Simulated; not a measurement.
**O on a MoS₂(101) slab cut from the R-3m phase: a line through an energy map**

Aim: follow the energy of O on a MoS₂(101) slab cut from the R-3m phase (6 atoms of substrate and one adsorbate in a 1 × 1 cell) along one coordinate, height of O7 above the plane of S6, with the other held at position of O7 along the diagonal of the surface cell, from above S6 = 5.23 Å.

The COD entry's cell or inner coordinates are ideal or old and differ from later refinements, so a difference from it is no clean test against experiment.

Program: an electronic-structure code. Level of theory: DFT PBE, scalar-relativistic, plane waves, PAW. These are calculated values, not measurements.

27 further runs of the same task are left out: 27 set aside as unsound or not needed. Runs told in other sessions of the task aren't counted.

**1. Starting point**

Symmetry: P1, No. 1, triclinic system. Conventional cell: a = 3.193 Å, b = 6.979 Å, c = 21.764 Å, α = 90.00°, β = 90.00°, γ = 103.22°. S (site symmetry 1) has 2 Mo at 2.43 Å in its first shell of neighbours. Mo (site symmetry 1) has 5 S at 2.38 to 2.43 Å in its first shell of neighbours. Around S (site symmetry 1) lie 3 Mo at 2.27 to 2.43 Å. S (site symmetry 1) has 3 Mo at 2.38 to 2.40 Å in its first shell of neighbours. Mo (site symmetry 1) is surrounded by 5 S at 2.27 to 2.40 Å and 1 O at 2.36 Å. Around S (site symmetry 1) lie 1 O at 1.76 Å and 2 Mo at 2.36 Å. O (site symmetry 1) is surrounded by 1 S at 1.76 Å and 1 Mo at 2.36 Å.

Structure file:

```xyz
7
Lattice="3.1926 0.0000 0.0000 -1.5963 6.7935 0.0000 0.0000 0.0000 21.7643" Properties=species:S:1:pos:R:3 pbc="T T T"
S     1.5963    5.4741    4.0000
Mo    1.5963    0.3751    4.6982
S     0.0000    2.0696    5.3964
S     0.0006    5.7941    6.6379
Mo    0.0007    0.6965    7.1992
S     1.5965    1.4473    8.7643
O     2.7938    6.5424    9.0043
```

This is the geometry of the first run shown, built on a cell relaxed beforehand with the same method.

**2. The scan**

Atoms count from 1 in the order of the input.

O is moved along a line over the surface and along the normal, above a rigid substrate.

- position of O7 along the diagonal of the surface cell, from above S6: 8 values from 0.00 to 6.11 Å, periodic
- height of O7 above the plane of S6: 8 values from −0.30 to 3.47 Å

Nothing else is relaxed. Points are written as (first, second).

**3. Grid point (5.23 Å, 0.24 Å)**

A dipole layer in the vacuum cancels the field that periodic copies would set up if the slab's two faces differ.

File input.yaml:

```yaml
crystal:
  lattice:
    - [3.1925845544, 0.0, 0.0]
    - [-1.5962922772, 6.7935280079, 0.0]
    - [0.0, 0.0, 21.7642745314]
  atoms:
    - { symbol: S, position: [0.902891696, 0.805783392, 0.1837874262] }
    - { symbol: Mo, position: [0.5276060385, 0.055212077, 0.2158673382] }
    - { symbol: S, position: [0.1523203809, 0.3046407619, 0.2479472502] }
    - { symbol: S, position: [0.4266283358, 0.8528921034, 0.3049888882] }
    - { symbol: Mo, position: [0.0514810311, 0.1025175806, 0.3307824578] }
    - { symbol: S, position: [0.6065987334, 0.2130360192, 0.4026908647] }
    - { symbol: O, position: [1.3565987334, 0.9630360192, 0.4137181103], spin: 2.0 }
basis:
  ecutwfc: 420
kpoints:
  mp_grid: { grid: [9, 4, 1] }
hamiltonian:
  xc: pbe
  pseudopotentials: { kind: paw, paw: { folder: soft_1 } }
scf:
  occupations: { method: gaussian, width: 0.1 }
output:
  forces: true
  eigenvalues: true
  populations: true
magnetization:
  spin_polarized: true
efield:
  axis: 3
  dipole_correction: true
  ramp_width: 0.04
```

Command:

```
$ dft run input.yaml --threads 1 --pin off --max-ram 3072MiB --backend cpu --events-out ev --progress --plain --runs-dir out
```

The log of the run:

```text
Warning: RAYON_NUM_THREADS=1 ignored (pool sized by the plan → 1); use --threads N
Engine: dft, x86_64-unknown-linux-gnu
Pseudopotentials: kind: paw
Pseudopotential: S, paw, valence charge 6, recommended cutoff 420 eV (normal), <dir>
Pseudopotential: Mo, paw, valence charge 14, recommended cutoff 420 eV (normal), <dir>
Pseudopotential: O, paw, valence charge 6, recommended cutoff 420 eV (normal), <dir>
Functional definition: PBE
  parameter kappa = 0.804
  parameter beta = 0.06672455060314922
  exchange = pbe_x(kappa = kappa, mu = beta*pi^2/3)
  correlation = pbe_c(beta = beta)
Crystal: 7 atoms, lattice volume = 472.043 Å³
Basis set: ecut = 420 eV, 9259 PW (Γ), exchange–correlation on 48×96×300 points (8 copies of the dense FFT grid, shifted against one another)
Bands: 37, of which v1, the nominal top of the filled ones, is band 29 counted from 1 (28 counted from 0)
Symmetry: 1 space group operations
k-points: 19 of 36 (time reversal used)
Non-local potential: S, projectors of the file, l = 0: 2, l = 1: 2, l = 2: 1
Non-local potential: Mo, projectors of the file, l = 0: 3, l = 1: 2, l = 2: 2, l = 3: 1
Non-local potential: O, projectors of the file, l = 0: 2, l = 1: 2, l = 2: 1
PAW form: soft (Blöchl's): semilocal exchange-correlation on the pseudo side does not see the compensation charge
PAW one-centre angular grid: S, 110 points (default); XC on 64 Gauss nodes
PAW one-centre angular grid: Mo, 590 points (default); XC on 64 Gauss nodes
PAW one-centre angular grid: O, 110 points (default); XC on 64 Gauss nodes
Initial density: superposition of atomic densities (neutral atoms: chi_scale 0, normalization atom)
Starting moments: Σ|m| = 2 μB on 1 of 7 sites
Initial wavefunctions: pseudopotential atomic-orbital guess
Functional: x = pbe(κ = 0.804, μ = 0.2195149727645171), c = pbe(β = 0.06672455060314922)
SCF iter   1: F=—  HF=-14090.109946 eV  |F-HF|=—  |Δ(HF+E_count)|=         —  Δρ=4.00e-2 (↑2.90e-2 ↓4.00e-2)  dr2=1.86e1  dr2_m=2.71e0  M=0.138 μB ∫|m|=0.332 μB  β_m=0.32  ethr=3.10e-3  p=-0.000 e·Å  D=-1.84e-7 V/Å  ΔV_dip=0.00 eV  dr2_dipole=8.42e-2  V_vac-E_F(+/−)=5.66/5.66 eV  ⟨swp⟩=9.8  Hψ=8185  notcnv=0
Mixer restart at iter 1: flushing history
efield: sawtooth ramp at fractional position 0.7788 (placed from the atoms, in the widest stretch of the axis that holds none; the zero of the levels goes with the place), width 0.0400; the density the first Hamiltonian is built on has a dipole p = -0.000 e·Å; the dipole correction subtracts the counter field D = -1.84e-7 V/Å, which shifts the + side's vacuum level by +0.00 eV against the − side's; the planar-averaged density in the ramp window peaks in size at 7.4e-7 e/Å³
preconditioner: auto → LDOS  [metal: Δε(μ)=0.043 eV  Ē_g=7.998 eV  σ=0.100 eV  W_gap=0.24  n_scr=40 (ndim 8)  ℏωp=10.8 eV  f_vac=0.653  D(μ)=4.25/eV (n_scr^D=22)]
spin=Collinear: LDOS preconditioning applied to the charge; magnetization (m = ρ↑ − ρ↓) channel mixes plain (no charge-response kernel on spin).
SCF iter   2: F=—  HF=-14088.136235 eV  |F-HF|=—  |Δ(HF+E_count)|=    1.97e0  Δρ=2.60e-2 (↑1.97e-2 ↓2.60e-2)  dr2=6.49e0  dr2_m=1.37e0  M=0.115 μB ∫|m|=0.277 μB  β_m=0.50  ethr=3.10e-3  p=-0.006 e·Å  D=-2.41e-3 V/Å  ΔV_dip=0.05 eV  dr2_dipole=9.89e-2  V_vac-E_F(+/−)=5.55/5.50 eV  ⟨swp⟩=3.5  Hψ=3158  notcnv=0  defer=66
density mixer auto → msr1: a metal under ldos (density of states about μ 0.96 of a free-electron gas's, 40 screened modes)
SCF iter   3: F=—  HF=-14087.755509 eV  |F-HF|=—  |Δ(HF+E_count)|=   3.81e-1  Δρ=7.91e-3 (↑7.91e-3 ↓7.90e-3)  dr2=1.83e0  dr2_m=1.31e-1  M=0.018 μB ∫|m|=0.110 μB  β_m=0.69  ethr=3.10e-3  p=-0.026 e·Å  D=-9.78e-3 V/Å  ΔV_dip=0.21 eV  dr2_dipole=3.49e-1  V_vac-E_F(+/−)=5.55/5.33 eV  ⟨swp⟩=3.9  Hψ=3443  notcnv=0  defer=66
SCF iter   4: F=—  HF=-14087.625582 eV  |F-HF|=—  |Δ(HF+E_count)|=   1.30e-1  Δρ=3.36e-3 (↑3.36e-3 ↓2.94e-3)  dr2=2.09e-1  dr2_m=2.32e-2  M=0.049 μB ∫|m|=0.089 μB  β_m=0.81  ethr=3.10e-3  p=-0.126 e·Å  D=-4.83e-2 V/Å  ΔV_dip=1.05 eV  dr2_dipole=5.17e-3  V_vac-E_F(+/−)=6.26/5.21 eV  ⟨swp⟩=1.8  Hψ=1775  notcnv=0  defer=73
SCF iter   5: F=—  HF=-14087.611406 eV  |F-HF|=—  |Δ(HF+E_count)|=   1.42e-2  Δρ=1.23e-3 (↑1.23e-3 ↓1.02e-3)  dr2=2.63e-2  dr2_m=2.72e-3  M=0.039 μB ∫|m|=0.055 μB  β_m=0.86  ethr=3.61e-4  p=-0.128 e·Å  D=-4.91e-2 V/Å  ΔV_dip=1.07 eV  dr2_dipole=2.90e-5  V_vac-E_F(+/−)=6.25/5.19 eV  ⟨swp⟩=2.7  Hψ=2058  notcnv=0  defer=74
SCF iter   6: F=—  HF=-14087.609249 eV  |F-HF|=—  |Δ(HF+E_count)|=   2.16e-3  Δρ=4.46e-4 (↑3.96e-4 ↓4.46e-4)  dr2=9.31e-3  dr2_m=1.84e-4  M=0.028 μB ∫|m|=0.034 μB  β_m=0.83  ethr=4.54e-5  p=-0.133 e·Å  D=-5.11e-2 V/Å  ΔV_dip=1.11 eV  dr2_dipole=6.53e-4  V_vac-E_F(+/−)=6.28/5.17 eV  ⟨swp⟩=2.2  Hψ=2167  notcnv=0  defer=74
SCF iter   7: F=—  HF=-14087.607923 eV  |F-HF|=—  |Δ(HF+E_count)|=   1.33e-3  Δρ=1.39e-4 (↑1.35e-4 ↓1.39e-4)  dr2=6.11e-4  dr2_m=4.72e-6  M=0.019 μB ∫|m|=0.020 μB  β_m=0.82  ethr=1.61e-5  p=-0.126 e·Å  D=-4.84e-2 V/Å  ΔV_dip=1.05 eV  dr2_dipole=1.73e-5  V_vac-E_F(+/−)=6.22/5.17 eV  ⟨swp⟩=2.2  Hψ=1991  notcnv=0  defer=74
SCF iter   8: F=—  HF=-14087.607889 eV  |F-HF|=—  |Δ(HF+E_count)|=   3.39e-5  Δρ=5.23e-5 (↑4.95e-5 ↓5.23e-5)  dr2=9.79e-5  dr2_m=2.54e-6  M=0.015 μB ∫|m|=0.016 μB  β_m=0.81  ethr=1.05e-6  p=-0.127 e·Å  D=-4.86e-2 V/Å  ΔV_dip=1.06 eV  dr2_dipole=6.97e-8  V_vac-E_F(+/−)=6.23/5.17 eV  ⟨swp⟩=2.0  Hψ=2166  notcnv=0  defer=74
SCF iter   9: F=—  HF=-14087.607888 eV  |F-HF|=—  |Δ(HF+E_count)|=   1.09e-6  Δρ=2.05e-5 (↑2.02e-5 ↓2.05e-5)  dr2=8.02e-6  dr2_m=7.00e-7  M=0.012 μB ∫|m|=0.013 μB  β_m=0.79  ethr=1.69e-7  p=-0.127 e·Å  D=-4.87e-2 V/Å  ΔV_dip=1.06 eV  dr2_dipole=7.69e-8  V_vac-E_F(+/−)=6.23/5.17 eV  ⟨swp⟩=2.0  Hψ=2081  notcnv=0  defer=74
SCF iter  10: F=—  HF=-14087.607889 eV  |F-HF|=—  |Δ(HF+E_count)|=   1.65e-6  Δρ=1.08e-5 (↑1.08e-5 ↓9.00e-6)  dr2=6.34e-7  dr2_m=3.35e-7  M=0.011 μB ∫|m|=0.012 μB  β_m=0.82  ethr=1.38e-8  p=-0.127 e·Å  D=-4.87e-2 V/Å  ΔV_dip=1.06 eV  dr2_dipole=1.90e-8  V_vac-E_F(+/−)=6.23/5.17 eV  ⟨swp⟩=2.1  Hψ=2279  notcnv=0  defer=74
SCF iter  11: F=—  HF=-14087.607891 eV  |F-HF|=—  |Δ(HF+E_count)|=   1.11e-6  Δρ=7.43e-6 (↑7.07e-6 ↓7.43e-6)  dr2=8.64e-8  dr2_m=2.19e-7  M=0.009 μB ∫|m|=0.010 μB  β_m=0.91  ethr=1.09e-9  p=-0.127 e·Å  D=-4.87e-2 V/Å  ΔV_dip=1.06 eV  dr2_dipole=3.11e-9  V_vac-E_F(+/−)=6.23/5.17 eV  ⟨swp⟩=3.1  Hψ=3220  notcnv=0  defer=74
SCF iter  12: F=—  HF=-14087.607891 eV  |F-HF|=—  |Δ(HF+E_count)|=   5.09e-7  Δρ=6.21e-6 (↑6.20e-6 ↓6.21e-6)  dr2=5.28e-8  dr2_m=1.61e-7  M=0.008 μB ∫|m|=0.009 μB  β_m=0.96  ethr=1.49e-10  p=-0.127 e·Å  D=-4.87e-2 V/Å  ΔV_dip=1.06 eV  dr2_dipole=3.01e-9  V_vac-E_F(+/−)=6.23/5.17 eV  ⟨swp⟩=3.4  Hψ=3460  notcnv=0  defer=74
SCF iter  13: F=—  HF=-14087.607892 eV  |F-HF|=—  |Δ(HF+E_count)|=   5.06e-7  Δρ=4.87e-6 (↑4.56e-6 ↓4.87e-6)  dr2=2.12e-8  dr2_m=9.25e-8  M=0.006 μB ∫|m|=0.007 μB  β_m=0.98  ethr=9.11e-11  p=-0.127 e·Å  D=-4.87e-2 V/Å  ΔV_dip=1.06 eV  dr2_dipole=2.40e-11  V_vac-E_F(+/−)=6.23/5.17 eV  ⟨swp⟩=3.0  Hψ=3192  notcnv=0  defer=74
SCF iter  14: F=—  HF=-14087.607892 eV  |F-HF|=—  |Δ(HF+E_count)|=   6.81e-7  Δρ=2.42e-6 (↑2.42e-6 ↓2.42e-6)  dr2=1.74e-8  dr2_m=2.28e-8  M=0.002 μB ∫|m|=0.003 μB  β_m=0.99  ethr=3.65e-11  p=-0.127 e·Å  D=-4.87e-2 V/Å  ΔV_dip=1.06 eV  dr2_dipole=7.98e-10  V_vac-E_F(+/−)=6.23/5.17 eV  ⟨swp⟩=4.1  Hψ=3971  notcnv=0  defer=74
SCF iter  15: F=—  HF=-14087.607892 eV  |F-HF|=—  |Δ(HF+E_count)|=   1.41e-7  Δρ=1.72e-6 (↑1.72e-6 ↓1.42e-6)  dr2=1.80e-8  dr2_m=8.65e-9  M=0.001 μB ∫|m|=0.001 μB  β_m=0.99  ethr=2.99e-11  p=-0.127 e·Å  D=-4.87e-2 V/Å  ΔV_dip=1.06 eV  dr2_dipole=2.18e-10  V_vac-E_F(+/−)=6.23/5.17 eV  ⟨swp⟩=3.0  Hψ=3261  notcnv=0  defer=74
SCF iter  16: F=—  HF=-14087.607892 eV  |F-HF|=—  |Δ(HF+E_count)|=   3.61e-8  Δρ=1.00e-6 (↑1.00e-6 ↓8.73e-7)  dr2=7.42e-9  dr2_m=2.88e-9  M=0.001 μB ∫|m|=0.001 μB  β_m=1.00  ethr=2.99e-11  p=-0.127 e·Å  D=-4.87e-2 V/Å  ΔV_dip=1.06 eV  dr2_dipole=5.68e-10  V_vac-E_F(+/−)=6.23/5.17 eV  ⟨swp⟩=3.5  Hψ=3234  notcnv=0  defer=74
SCF iter  17: F=—  HF=-14087.607892 eV  |F-HF|=—  |Δ(HF+E_count)|=   1.34e-8  Δρ=4.93e-7 (↑4.28e-7 ↓4.93e-7)  dr2=2.94e-9  dr2_m=4.54e-10  M=0.000 μB ∫|m|=0.000 μB  β_m=0.87  ethr=1.28e-11  p=-0.127 e·Å  D=-4.87e-2 V/Å  ΔV_dip=1.06 eV  dr2_dipole=3.10e-14  V_vac-E_F(+/−)=6.23/5.17 eV  ⟨swp⟩=3.1  Hψ=3079  notcnv=0  defer=74
SCF iter  18: F=-14087.607892 eV  HF=-14087.607892 eV  |F-HF|=1.05e-9  |Δ(HF+E_count)|=   6.86e-9  Δρ=1.49e-7 (↑8.61e-8 ↓1.49e-7)  dr2=4.20e-10  dr2_m=2.51e-11  M=0.000 μB ∫|m|=0.000 μB  ethr=5.07e-12  p=-0.127 e·Å  D=-4.87e-2 V/Å  ΔV_dip=1.06 eV  dr2_dipole=3.48e-11  V_vac-E_F(+/−)=6.23/5.17 eV  ⟨swp⟩=11.9  Hψ=5861  notcnv=0
SCF 1 converged in 18 iterations: F = -14087.607892 eV  dr2 = 4.20e-10
WARN: the starting moments were not kept: the SCF closed with an absolute magnetisation of 4.3e-5 μB, where they sum to 2 μB in size (1 site). That is at most 0.1 of that sum. Measured as dr2_m measures the in/out step, that magnetisation stands 2.0e-10 eV from none, at or under the dr2_threshold of 1.0e-7 eV: it is no larger than a step whose dr2_m would equal this threshold. The system may hold no moment; this SCF shows only that its start led to no more than that. To try another start: raise the starting moments (crystal.atoms[].spin, magnetization.per_species, magnetization.initial_magnetization, or on a non-collinear deck that types none of these the spinor_matrix: blocks that start its atoms; where the total moment is fixed, keep their sum and leave initial_magnetization as it is; typed ones take the place of any that the run laid by itself, positive ones on a crystal's lanthanoids without a Hubbard term where scf.initial_density.shell_occupations: [] is typed) or, if the notice of its spin-set hold's release reads "site moments contracting" or "site moments show no strong build", lengthen the hold (scf.mixing.spin_hold: { on: { confirm: 4 } }). Each may lead to a state that holds a moment. A second SCF, from the converged charge density, with the starting moments and any scf.initial_density.shell_occupations laid on it anew, would have followed, and was not run: the deck does not ask for one (magnetization.retry_lost_moments is false, the default). To let it run, set magnetization.retry_lost_moments: true and run the deck again, where that key's refused combinations let it; where memory then withholds it, that run's warning says so.
SCF converged after 18 iterations
Magnetization: 0.0000 μB (29.0000 up, 29.0000 down)
Absolute magnetization: 0.0000 μB (∫|ρ↑−ρ↓|, with the PAW one-centre terms)
Spin contamination: 0.0000 ħ² per cell (⟨S²⟩ above its minimum at these occupations)
Per-site moments (μB) at R_I (Å): [(1.0245947638756893e-5, 1.0025497898903242), (9.473724647062539e-6, 0.9806281539282136), (1.1165253444389213e-6, 0.9348151719948322), (-5.008890597697155e-7, 0.9806281539282136), (-2.228433218342611e-6, 0.9348151719948322), (4.622139456744163e-7, 0.7264405779814156), (-1.6756699661911798e-6, 0.7264405779814156)]
Free energy (F): -14087.607892 eV
Harris-Foulkes:  -14087.607892 eV  (|F-HF|=1.05e-9)
Internal energy: -14087.575678 eV  (E = F + TS)
E sigma→0 (E₀):  -14087.591785 eV
Entropy (-TS):   -0.032214 eV (-4.602 meV/atom)
Fermi energy:    -1.769728 eV
Dipole field:    D = -0.048739 V/Å  (p = -0.127145 e·Å, saw-weighted, corrected)
Work function:   Φ+ = 6.2282 eV   Φ− = 5.1674 eV
Levels:          The Fermi level and band energies are counted from a zero that moves with the ramp; work functions are not
--- Per-component energies (eV) ---
  E_band       = -1009.607236
  E_kinetic    = 1426.761208
  E_local      = -32231.589085  (includes V_loc(G=0)·N_el)
  E_nonlocal   = 487.764072
  E_hartree    = 15280.733858
  E_xc         = -774.485695
  E_vxc        = -854.527170  (∫ρ·V_xc dr)
  E_paw        = -9018.826409  (= ΣΔE_a)
  E_vpaw       = -399.114405  (= ΣTr[D̂ρ^β])
  E_aug_tail   = 0.000819  (compensation charges beyond the density's cutoff)
  E_efield     = 0.003098  (sawtooth field / dipole correction)
  E_vefield    = -0.371192  (∫n·V_field dr)
  E_ewald      = 10742.062455
  E_smearing   = -0.032214  (= −TS)
  E_closure    = 0.000000  (closes the sum)
  Σ components = -14087.607892   (vs F -14087.607892, Δ=0.00e0)
--- Forces (eV/Å), atoms counted from 1 ---
  atom   1  S     -0.00252373     1.21378361    -0.43949124
  atom   2  Mo     0.21179218    -1.69302633     1.46371465
  atom   3  S     -0.09365724     0.97434459    -0.98084339
  atom   4  S     -0.08238883     0.23780243    -0.68811879
  atom   5  Mo     0.55528694    -1.79915320    -0.88375559
  atom   6  S     -0.27984299    -1.83226391     1.22066142
  atom   7  O     -0.30866402     2.89851519     0.30783183
  max |Σ_I F_I| component: 2.38e-6 eV/Å
--- Band table (eV; the first three rows and the last of 38) ---
  k-point 0 ↑: bands = ["-63.1095", "-62.9061", "-37.3420", "-37.1830", "-37.1416", "-37.0210", "-36.9552", "-36.9350", "-20.6847", "-15.5060", "-14.9465", "-14.1545", "-13.8826", "-7.7080", "-7.2957", "-6.8016", "-6.1500", "-5.8330", "-5.7305", "-5.1037", "-4.9891", "-4.4424", "-3.9782", "-3.3924", "-3.2454", "-2.9116", "-2.4714", "-2.2744", "-2.1016", "-1.8068", "-1.4827", "-0.2612", "-0.1097", "0.5902", "1.2915", "1.7770", "1.8492"]
  k-point 1 ↑: bands = ["-63.1095", "-62.9061", "-37.3420", "-37.1830", "-37.1416", "-37.0210", "-36.9552", "-36.9350", "-20.6845", "-15.4702", "-14.9775", "-14.1568", "-13.9014", "-7.7159", "-7.2069", "-6.7315", "-6.1512", "-5.8857", "-5.7324", "-5.1016", "-4.9942", "-4.4256", "-4.1442", "-3.4032", "-3.2670", "-2.9315", "-2.4850", "-2.2100", "-2.0611", "-1.7605", "-1.4957", "-0.3003", "-0.1790", "0.5770", "1.2394", "1.7584", "1.8992"]
  k-point 2 ↑: bands = ["-63.1095", "-62.9061", "-37.3420", "-37.1830", "-37.1416", "-37.0210", "-36.9552", "-36.9350", "-20.6843", "-15.4282", "-15.0151", "-14.1587", "-13.9201", "-7.7269", "-7.1120", "-6.6265", "-6.1833", "-5.9346", "-5.7334", "-5.1109", "-5.0131", "-4.4351", "-4.2569", "-3.4031", "-3.2763", "-2.9640", "-2.5005", "-2.1868", "-2.0139", "-1.7023", "-1.5073", "-0.3405", "-0.2467", "0.5649", "1.1752", "1.7683", "1.9655"]
  k-point 18 ↓: bands = ["-63.0900", "-62.8899", "-37.4469", "-37.3285", "-37.1206", "-37.0910", "-37.0432", "-36.9134", "-20.4660", "-14.5880", "-14.5245", "-13.5564", "-13.4011", "-7.7825", "-7.4924", "-7.0046", "-6.5321", "-6.4007", "-6.0855", "-5.7857", "-5.4774", "-4.9690", "-4.8810", "-4.4111", "-4.1763", "-3.5844", "-3.0153", "-1.9768", "-1.7888", "-0.5689", "-0.0621", "0.0227", "0.3725", "0.4406", "1.1077", "1.3938", "2.8462"]
--- Löwdin populations: 7 sites ---
  site symbol       q [e]    m [muB]
     0      S      6.1969     0.0000
     1     Mo     13.6043     0.0000
     2      S      6.0673     0.0000
     3      S      5.8913    -0.0000
     4     Mo     13.5927    -0.0000
     5      S      5.5934     0.0000
     6      O      6.5638    -0.0000
  spilling = 0.008452 (of n_electrons = 58.000000)
```

It took 66 s on 1 thread of Intel Xeon 6975P-C (Granite Rapids), shared host; peak memory 0.91 GiB.

Read from this run: work function 6.23 eV (top face), 5.17 eV (bottom face); dipole along +c -0.127 e·Å per cell.

(Continued in part 2 of 4.)
